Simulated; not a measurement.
**GePt3: convergence and cost**

Aim, for GePt3: make a cell with atoms moved and axes strained at random, then sweep the plane-wave cutoff on the displaced cell.

Method: DFT PBE, scalar-relativistic, plane waves, PAW.

1 further run of the same task is left out (it didn't finish). Runs told in other sessions of the task aren't counted.

## (1) The structure to begin with

It takes space group C2/m (No. 12, monoclinic). The conventional cell has a = 7.830 Å, b = 7.825 Å, c = 5.588 Å, α = 90.00°, β = 134.36°, γ = 90.00°. Ge (site symmetry m) is surrounded by 8 Pt at 2.49 to 2.78 Å. Pt (site symmetry 2) has 4 Ge at 2.76 to 2.78 Å and 8 Pt at 2.83 to 2.84 Å in its first shell of neighbours. Pt (site symmetry m) is surrounded by 2 Ge at 2.49 to 2.50 Å and 8 Pt at 2.83 to 2.84 Å. Around Pt (site symmetry 2) lie 2 Ge at 2.50 Å and 8 Pt at 2.83 to 2.84 Å.

Cell or atoms stand a little off a more symmetric structure (I4/mcm at a tolerance of 0.3 Å), so results at this geometry aren't those of that ideal crystal.

As a file:

```cif
data_structure
_symmetry_space_group_name_H-M 'P 1'
_symmetry_Int_Tables_number 1
_cell_length_a 5.5349
_cell_length_b 5.5349
_cell_length_c 5.5883
_cell_angle_alpha 119.640
_cell_angle_beta 119.640
_cell_angle_gamma 89.960
_cell_volume 122.40
loop_
_atom_site_label
_atom_site_type_symbol
_atom_site_fract_x
_atom_site_fract_y
_atom_site_fract_z
_atom_site_occupancy
Ge1 Ge 0.25129 0.25129 0.50012 1
Ge2 Ge 0.74871 0.74871 0.49988 1
Pt1 Pt 0.25080 0.74920 0.50000 1
Pt2 Pt 0.74920 0.25080 0.50000 1
Pt3 Pt 0.69280 0.69280 0.00227 1
Pt4 Pt 0.30720 0.30720 0.99773 1
Pt5 Pt 0.80842 0.19158 0.00000 1
Pt6 Pt 0.19158 0.80842 0.00000 1
```

Source of the structure: the Materials Project (structure only). It is taken as it stands there.

## (2) The base run, which the others are set against

input.yaml

```yaml
crystal:
  lattice:
    - [3.9151027335, -3.9123824958, 0.0]
    - [3.9151027335, 3.9123824958, 0.0]
    - [-3.9070935494, 0.0, 3.9954103287]
  atoms:
    - { symbol: Ge, position: [0.25128952, 0.25128952, 0.50011858] }
    - { symbol: Ge, position: [0.74871048, 0.74871048, 0.49988142] }
    - { symbol: Pt, position: [0.25079966, 0.74920034, 0.5] }
    - { symbol: Pt, position: [0.74920034, 0.25079966, 0.5] }
    - { symbol: Pt, position: [0.69280135, 0.69280135, 0.0022675] }
    - { symbol: Pt, position: [0.30719865, 0.30719865, 0.9977325] }
    - { symbol: Pt, position: [0.8084247, 0.1915753, 0.0] }
    - { symbol: Pt, position: [0.1915753, 0.8084247, 0.0] }
basis:
  ecutwfc: 420
kpoints:
  mp_grid: { grid: [8, 8, 10] }
hamiltonian:
  xc: pbe
scf:
  occupations: { method: gaussian, width: 0.1 }
output:
  forces: true
  stress: true
  eigenvalues: true
  populations: true
  write_density: true
  write_potential: true
  elf: true
  volumetric_format: npy
```

Its results, from an earlier run: -10466.3128 eV/atom at zero smearing, pressure 5.23 GPa, largest force 0.174 eV/Å, no gap on the mesh, in 7 SCF cycles and 2 min.

## (3) Atoms moved at random, cell strained

input.yaml

```yaml
crystal:
  lattice:
    - [3.8763002831, -3.8379435128, 0.0027439505]
    - [3.9604652182, 3.9221669669, -0.0801324281]
    - [-3.9498548016, -0.0843431611, 4.0076768195]
  atoms:
    - { symbol: Ge, position: [0.2494114673, 0.2186164153, 0.4997117506] }
    - { symbol: Ge, position: [0.775469481, 0.7369941578, 0.5322471675] }
    - { symbol: Pt, position: [0.2208300745, 0.7646635183, 0.4978330147] }
    - { symbol: Pt, position: [0.7522160353, 0.2881357969, 0.5029177116] }
    - { symbol: Pt, position: [0.6639293716, 0.686568438, -0.0010977748] }
    - { symbol: Pt, position: [0.2917869662, 0.3003557689, 0.9780449842] }
    - { symbol: Pt, position: [0.8584562514, 0.2018396538, 0.0248756971] }
    - { symbol: Pt, position: [0.169373306, 0.8182179682, -0.0164070133] }
basis:
  ecutwfc: 420
kpoints:
  mp_grid: { grid: [6, 6, 8] }
hamiltonian:
  xc: pbe
scf:
  occupations: { method: gaussian, width: 0.1 }
output:
  forces: true
  stress: true
  eigenvalues: true
```

Run with:

```
dft run input.yaml --threads 2 --pin off --max-ram 5120MiB --backend cpu --events-out ev --progress --plain --runs-dir out
```

The program printed, shortened:

```text
Warning: RAYON_NUM_THREADS=2 ignored (pool sized by the plan → 2); use --threads N
[...]
Pseudopotentials: kind: paw
Pseudopotential: Ge, paw, valence charge 14, recommended cutoff 420 eV (normal), Ge.paw
Pseudopotential: Pt, paw, valence charge 18, recommended cutoff 420 eV (normal), Pt.paw
Functional definition: PBE
[...]
Crystal: 8 atoms, lattice volume = 120.648 Å³
Basis set: ecut = 420 eV, 2343 PW (Γ), exchange–correlation on 80×80×80 points (8 copies of the dense FFT grid, shifted against one another)
Bands: 82, of which v1, the nominal top of the filled ones, is band 68 counted from 1 (67 counted from 0)
Symmetry: 1 space group operations
Space group: P1 (ITA 1), of the structure as read, at distance tolerance 4.9e-5 Å
k-points: 148 of 288 (time reversal used)
[...]
SCF iter   1: F=—  HF=-83728.879932 eV  |F-HF|=—  |Δ(HF+E_count)|=         —  Δρ=6.21e-3  dr2=3.04e-2  ethr=1.77e-3  ⟨swp⟩=5.4  Hψ=41116  notcnv=0  defer=231
[...]
SCF iter   7: F=-83728.884496 eV  HF=-83728.884496 eV  |F-HF|=2.09e-8  |Δ(HF+E_count)|=   1.24e-7  Δρ=5.88e-6  dr2=5.30e-8  ethr=7.35e-11  ⟨swp⟩=7.6  Hψ=52488  notcnv=0
[...]
SCF converged after 7 iterations
Free energy (F): -83728.884496 eV
[...]
E sigma→0 (E₀):  -83728.879520 eV
Entropy (-TS):   -0.009953 eV (-1.244 meV/atom)
Fermi energy:    21.378788 eV
[...]
--- Forces (eV/Å), atoms counted from 1 ---
  atom   1  Ge     0.64988252     0.29940002     0.56653987
  atom   2  Ge     0.05652715     3.07927435    -4.39351148
  atom   3  Pt     1.03905821    -1.62535332    -0.30295748
  atom   4  Pt    -1.74322562    -0.99374426    -0.90342428
  atom   5  Pt     0.08334448     0.29151230     0.19914946
  atom   6  Pt     1.18085517     0.54693617     1.85353161
  atom   7  Pt    -1.49082913     2.52310240    -0.82599446
  atom   8  Pt     0.22437176    -4.12116628     3.80668989
[...]
--- Stress (GPa, compression-positive) ---
       14.519891       0.328340       1.363798
        0.328339      19.256823      -0.058413
        1.363798      -0.058414      23.351971
  P = ⅓ Tr σ = 19.0429 GPa (190.429 kbar)
--- Band table (eV; the first three rows and the last of 148) ---
[...]
```

Wall time 1.9 min (2 threads of Intel Xeon at 2.50GHz (Skylake/Cascade Lake), shared host); peak memory 1.2 GiB.

The change: all atoms moved at random (spread 0.1 Å), cell strained at random (1 %), on a 6×6×8 mesh.

Result: -10466.1099 eV/atom at zero smearing, pressure 19.04 GPa, largest force 5.615 eV/Å and no gap on the mesh.

## (4) Plane-wave cutoff on the displaced cell: 200 eV

Edit input.yaml of step 3 so:

```diff
@@ -15,3 +15,3 @@
 basis:
-  ecutwfc: 420
+  ecutwfc: 200
 kpoints:
```

Run with:

```
dft run input.yaml --threads 2 --pin off --max-ram 5120MiB --backend cpu --events-out ev --progress --plain --runs-dir out
```

The program printed, shortened:

```text
Warning: basis.ecutwfc = 200 eV is below the records' recommended 420 eV, and the density's cutoff is lower with it unless basis.ecutrho_ratio is high enough to keep the records' density cutoff: compare with a run at a higher cutoff
Warning: RAYON_NUM_THREADS=2 ignored (pool sized by the plan → 2); use --threads N
[...]
[... 4 set-up lines as earlier in the session ...]
[...]
Crystal: 8 atoms, lattice volume = 120.648 Å³
Basis set: ecut = 200 eV, 769 PW (Γ), exchange–correlation on 54×54×54 points (8 copies of the dense FFT grid, shifted against one another)
Bands: 82, of which v1, the nominal top of the filled ones, is band 68 counted from 1 (67 counted from 0)
[... 2 set-up lines as earlier in the session ...]
k-points: 148 of 288 (time reversal used)
[...]
SCF iter   8: F=-83649.323351 eV  HF=-83649.323351 eV  |F-HF|=8.01e-8  |Δ(HF+E_count)|=   1.98e-7  Δρ=7.30e-6  dr2=7.86e-8  ethr=7.35e-11  ⟨swp⟩=9.0  Hψ=49173  notcnv=0
[...]
SCF converged after 8 iterations
Free energy (F): -83649.323351 eV
[...]
E sigma→0 (E₀):  -83649.319386 eV
Entropy (-TS):   -0.007929 eV (-0.991 meV/atom)
Fermi energy:    21.334540 eV
[...]
--- Forces (eV/Å), atoms counted from 1 ---
  atom   1  Ge     0.68312848     0.20909390     0.71601395
  atom   2  Ge     0.24145924     3.42007479    -5.44230464
  atom   3  Pt    -0.00694780    -0.45158560    -0.12563682
  atom   4  Pt    -0.80633158    -0.76688804    -0.24642258
  atom   5  Pt    -0.67576298     0.07450169     0.33855401
  atom   6  Pt     0.18852907     0.26353090     1.66346049
  atom   7  Pt    -0.16569619     1.22982369    -0.29940210
  atom   8  Pt     0.54160842    -3.97856755     3.39574999
[...]
--- Stress (GPa, compression-positive) ---
       15.085371       2.152448      -0.471376
        2.152448      20.825342      -2.865227
       -0.471376      -2.865227      27.359885
  P = ⅓ Tr σ = 21.0902 GPa (210.902 kbar)
--- Band table (eV; the first three rows and the last of 148) ---
[...]
```

Run time: 53 s. Hardware: 2 threads of Intel Xeon at 2.50GHz (Skylake/Cascade Lake), shared host; peak memory 0.67 GiB.

Read-out: -10456.1649 eV/atom at zero smearing, pressure 21.09 GPa, largest force 6.432 eV/Å and no gap on the mesh. The log warns that the cutoff lies under the recommended one.

## (5) Plane-wave cutoff on the displaced cell: 250 eV

Edit input.yaml of step 4 so:

```diff
@@ -15,3 +15,3 @@
 basis:
-  ecutwfc: 200
+  ecutwfc: 250
 kpoints:
```

Run with:

```
dft run input.yaml --threads 2 --pin off --max-ram 5120MiB --backend cpu --events-out ev --progress --plain --runs-dir out
```

The program printed, shortened:

```text
Warning: basis.ecutwfc = 250 eV is below the records' recommended 420 eV, and the density's cutoff is lower with it unless basis.ecutrho_ratio is high enough to keep the records' density cutoff: compare with a run at a higher cutoff
Warning: RAYON_NUM_THREADS=2 ignored (pool sized by the plan → 2); use --threads N
[...]
[... 4 set-up lines as earlier in the session ...]
[...]
Crystal: 8 atoms, lattice volume = 120.648 Å³
Basis set: ecut = 250 eV, 1073 PW (Γ), exchange–correlation on 60×60×60 points (8 copies of the dense FFT grid, shifted against one another)
Bands: 82, of which v1, the nominal top of the filled ones, is band 68 counted from 1 (67 counted from 0)
[... 2 set-up lines as earlier in the session ...]
k-points: 148 of 288 (time reversal used)
[...]
SCF iter   8: F=-83717.554433 eV  HF=-83717.554433 eV  |F-HF|=3.63e-8  |Δ(HF+E_count)|=   3.33e-8  Δρ=4.16e-6  dr2=2.09e-8  ethr=7.35e-11  ⟨swp⟩=8.8  Hψ=46359  notcnv=0
[...]
SCF converged after 8 iterations
Free energy (F): -83717.554433 eV
[...]
E sigma→0 (E₀):  -83717.549572 eV
Entropy (-TS):   -0.009721 eV (-1.215 meV/atom)
Fermi energy:    21.376960 eV
[...]
--- Forces (eV/Å), atoms counted from 1 ---
  atom   1  Ge     0.60062760     0.28178334     0.57358248
  atom   2  Ge     0.07201830     3.08103138    -4.48577131
  atom   3  Pt     1.31915641    -1.63578847    -0.24997196
  atom   4  Pt    -1.83903362    -0.92683383    -0.93937436
  atom   5  Pt     0.09801130     0.31913793     0.09306705
  atom   6  Pt     1.37152862     0.57517227     1.89782271
  atom   7  Pt    -1.66989526     2.55788876    -1.04813319
  atom   8  Pt     0.04758297    -4.25239723     4.15878929
[...]
--- Stress (GPa, compression-positive) ---
       16.297510      -0.406332       1.336201
       -0.406332      21.462743       0.096370
        1.336201       0.096370      25.031967
  P = ⅓ Tr σ = 20.9307 GPa (209.307 kbar)
--- Band table (eV; the first three rows and the last of 148) ---
[...]
```

Run time: 68 s. Hardware: 2 threads of Intel Xeon at 2.50GHz (Skylake/Cascade Lake), shared host; peak memory 0.77 GiB.

Result: -10464.6937 eV/atom at zero smearing, pressure 20.93 GPa, largest force 5.948 eV/Å and no gap on the mesh. The log warns that the cutoff lies under the recommended one.

## (6) Plane-wave cutoff on the displaced cell: 300 eV

Edit input.yaml of step 5 so:

```diff
@@ -15,3 +15,3 @@
 basis:
-  ecutwfc: 250
+  ecutwfc: 300
 kpoints:
```

Run with:

```
dft run input.yaml --threads 2 --pin off --max-ram 5120MiB --backend cpu --events-out ev --progress --plain --runs-dir out
```

The program printed, shortened:

```text
Warning: basis.ecutwfc = 300 eV is below the records' recommended 420 eV, and the density's cutoff is lower with it unless basis.ecutrho_ratio is high enough to keep the records' density cutoff: compare with a run at a higher cutoff
Warning: RAYON_NUM_THREADS=2 ignored (pool sized by the plan → 2); use --threads N
[...]
[... 4 set-up lines as earlier in the session ...]
[...]
Crystal: 8 atoms, lattice volume = 120.648 Å³
Basis set: ecut = 300 eV, 1419 PW (Γ), exchange–correlation on 64×64×64 points (8 copies of the dense FFT grid, shifted against one another)
Bands: 82, of which v1, the nominal top of the filled ones, is band 68 counted from 1 (67 counted from 0)
[... 2 set-up lines as earlier in the session ...]
k-points: 148 of 288 (time reversal used)
[...]
SCF iter   7: F=-83727.766075 eV  HF=-83727.766075 eV  |F-HF|=4.05e-8  |Δ(HF+E_count)|=   7.07e-8  Δρ=5.57e-6  dr2=4.92e-8  ethr=7.35e-11  ⟨swp⟩=9.0  Hψ=49732  notcnv=0
[...]
SCF converged after 7 iterations
Free energy (F): -83727.766075 eV
[...]
E sigma→0 (E₀):  -83727.761120 eV
Entropy (-TS):   -0.009911 eV (-1.239 meV/atom)
Fermi energy:    21.371977 eV
[...]
--- Forces (eV/Å), atoms counted from 1 ---
  atom   1  Ge     0.64712176     0.30808145     0.55382179
  atom   2  Ge     0.03870347     3.07673379    -4.33991536
  atom   3  Pt     1.04787296    -1.68210638    -0.31937307
  atom   4  Pt    -1.76144203    -1.00415861    -0.93046125
  atom   5  Pt     0.12128820     0.29547667     0.18897967
  atom   6  Pt     1.21647762     0.55823859     1.84313041
  atom   7  Pt    -1.53664517     2.56828858    -0.83215320
  atom   8  Pt     0.22659848    -4.12060520     3.83599933
[...]
--- Stress (GPa, compression-positive) ---
       14.371147       0.260617       1.476606
        0.260617      19.010316      -0.019293
        1.476606      -0.019293      23.200971
  P = ⅓ Tr σ = 18.8608 GPa (188.608 kbar)
--- Band table (eV; the first three rows and the last of 148) ---
[...]
```

Run time: 76 s. Hardware: 2 threads of Intel Xeon at 2.50GHz (Skylake/Cascade Lake), shared host; peak memory 0.88 GiB.

Read-out: -10465.9701 eV/atom at zero smearing, pressure 18.86 GPa, largest force 5.634 eV/Å and no gap on the mesh. The log warns that the cutoff lies under the recommended one.

## (7) The sweep of the plane-wave cutoff on the displaced cell side by side

ΔE: energy per atom at zero smearing, less that of the run at 420 eV. Pressure is positive in compression and holds a correction for the finite cutoff (Pulay stress).

```
cutoff (eV)  ΔE (meV/atom)  pressure (GPa)  largest change of a force component (eV/Å)  plane waves at Γ  SCF cycles  CPU time
        200           9945           21.09                                       1.325               769           8   1.7 min
        250           1416           20.93                                       0.352              1073           8   2.2 min
        300            140           18.86                                       0.057              1419           7   2.5 min
        420           0.00           19.04                                       0.000              2343           7   3.8 min
```

The times were taken beside other jobs on the same host; read them as orders of magnitude.

Stopped at the time limit and not shown: 350 eV.

## (8) What came out

| quantity | value |
| --- | --- |
| displaced cell | pressure 19.0 GPa, no gap on the mesh |
| plane-wave cutoff on the displaced cell: within 10 and 1 meV/atom of 420 eV from | none of the others; none of the others |

**Reading.** The last step in the plane-wave cutoff on the displaced cell still changes the energy by 140 meV/atom: the series is not settled to 1 meV/atom. Total energies converge more slowly with the cutoff than differences between like structures do. The pressure is off by up to 2.0 GPa. Forces come within 0.01 eV/Å only at the reference itself. Spin-orbit coupling is left out for Pt. In some runs cutoff or mesh lie under the advised values, so their numbers carry a basis error.
